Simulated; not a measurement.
# BaZn5: a trial structure relaxed

Aim: relax BaZn5 from this start, structure listed in a database for this formula (Cmcm, No. 63), and see where it ends.

Method: DFT PBE, scalar-relativistic, plane waves, PAW.

## (1) The system as given

Symmetry: Cmcm, No. 63, orthorhombic system. The conventional cell has a = 10.794 Å, b = 8.285 Å, c = 5.310 Å, α = 90.00°, β = 90.00°, γ = 90.00°. Ba (site symmetry m2m) has 19 Zn at 3.40 to 3.86 Å and 2 Ba at 3.80 Å as nearest neighbours. Around Zn (site symmetry 2) lie 8 Zn at 2.56 to 2.65 Å. Zn (site symmetry m2m) has 8 Zn at 2.63 to 2.97 Å as nearest neighbours. Around Zn (site symmetry m) lie 7 Zn at 2.56 to 2.94 Å.

As a file:

```xyz
12
Lattice="5.3970 -4.1425 0.0000 5.3970 4.1425 0.0000 0.0000 0.0000 5.3099" Properties=species:S:1:pos:R:3 pbc="T T T"
Ba    5.3970    1.3616    1.3275
Ba    5.3970   -1.3616    3.9824
Zn    2.1810    0.0000    2.6549
Zn    8.6131    0.0000    0.0000
Zn    5.3970    3.4817    3.9824
Zn    5.3970   -3.4817    1.3275
Zn    7.4921    1.8855    3.9824
Zn    3.3020   -1.8855    1.3275
Zn    3.3020    1.8855    3.9824
Zn    7.4921   -1.8855    1.3275
Zn    2.1810    0.0000    0.0000
Zn    8.6131    0.0000    2.6549
```

## (2) A first look at the start

File input.yaml:

```yaml
crystal:
  lattice:
    - [5.397043657, -4.1425139963, 0.0]
    - [5.397043657, 4.1425139963, 0.0]
    - [0.0, 0.0, 5.30989066]
  atoms:
    - { symbol: Ba, position: [0.33565091, 0.66434909, 0.25] }
    - { symbol: Ba, position: [0.66434909, 0.33565091, 0.75] }
    - { symbol: Zn, position: [0.20205511, 0.20205511, 0.5] }
    - { symbol: Zn, position: [0.79794489, 0.79794489, 0.0] }
    - { symbol: Zn, position: [0.07976116, 0.92023884, 0.75] }
    - { symbol: Zn, position: [0.92023884, 0.07976116, 0.25] }
    - { symbol: Zn, position: [0.46651791, 0.92166722, 0.75] }
    - { symbol: Zn, position: [0.53348209, 0.07833278, 0.25] }
    - { symbol: Zn, position: [0.07833278, 0.53348209, 0.75] }
    - { symbol: Zn, position: [0.92166722, 0.46651791, 0.25] }
    - { symbol: Zn, position: [0.20205511, 0.20205511, 0.0] }
    - { symbol: Zn, position: [0.79794489, 0.79794489, 0.5] }
basis:
  ecutwfc: 420
kpoints:
  mp_grid: { grid: [4, 4, 4] }
hamiltonian:
  xc: pbe
scf:
  occupations: { method: gaussian, width: 0.1 }
  lower_state_search: "off"
output:
  forces: true
  stress: true
  eigenvalues: true
```

Command:

```
$ dft run input.yaml --threads 1 --pin off --max-ram 2560MiB --backend cpu --events-out ev --progress --plain --runs-dir out
```

Output, shortened:

```text
Warning: RAYON_NUM_THREADS=1 ignored (pool sized by the plan → 1); use --threads N
[...]
Pseudopotentials: kind: paw
Pseudopotential: Ba, paw, valence charge 10, recommended cutoff 420 eV (normal), Ba.paw
Pseudopotential: Zn, paw, valence charge 12, recommended cutoff 420 eV (normal), Zn.paw
Functional definition: PBE
[...]
Crystal: 12 atoms, lattice volume = 237.430 Å³
Basis set: ecut = 420 eV, 4651 PW (Γ), exchange–correlation on 96×96×72 points (8 copies of the dense FFT grid, shifted against one another)
Bands: 84, of which v1, the nominal top of the filled ones, is band 70 counted from 1 (69 counted from 0)
Symmetry: 8 space group operations
Space group: Cmcm (ITA 63), of the structure as read, at distance tolerance 6.2e-5 Å
[...]
Entropy (-TS):   -0.017574 eV (-1.464 meV/atom)
Fermi energy:    10.020099 eV
[...]
--- Forces (eV/Å), atoms counted from 1 ---
  atom   1  Ba    -0.00000000     0.04764347     0.00000000
  atom   2  Ba     0.00000000    -0.04764347    -0.00000000
  atom   3  Zn     0.05272198    -0.00000000    -0.00000000
  atom   4  Zn    -0.05272198     0.00000000     0.00000000
  atom   5  Zn     0.00000000    -0.10479142    -0.00000000
  atom   6  Zn    -0.00000000     0.10479142     0.00000000
  atom   7  Zn    -0.14836830    -0.05692861     0.00000000
  atom   8  Zn     0.14836830     0.05692861     0.00000000
[...]
--- Stress (GPa, compression-positive) ---
        2.064904      -0.000000      -0.000000
       -0.000000       2.694112       0.000000
       -0.000000       0.000000       0.320200
  P = ⅓ Tr σ = 1.6931 GPa (16.931 kbar)
--- Band table (eV; the first three rows and the last of 21) ---
[...]
```

Run time: 44 s. Hardware: 1 thread of Arm Neoverse V1, shared host; peak memory 0.66 GiB.

Read-out: pressure 1.7 GPa, largest force 0.16 eV/Å, gap on this mesh none (metal). The gap decides the next run's mesh: 6×6×8 points.

[end of part 1 of 3]
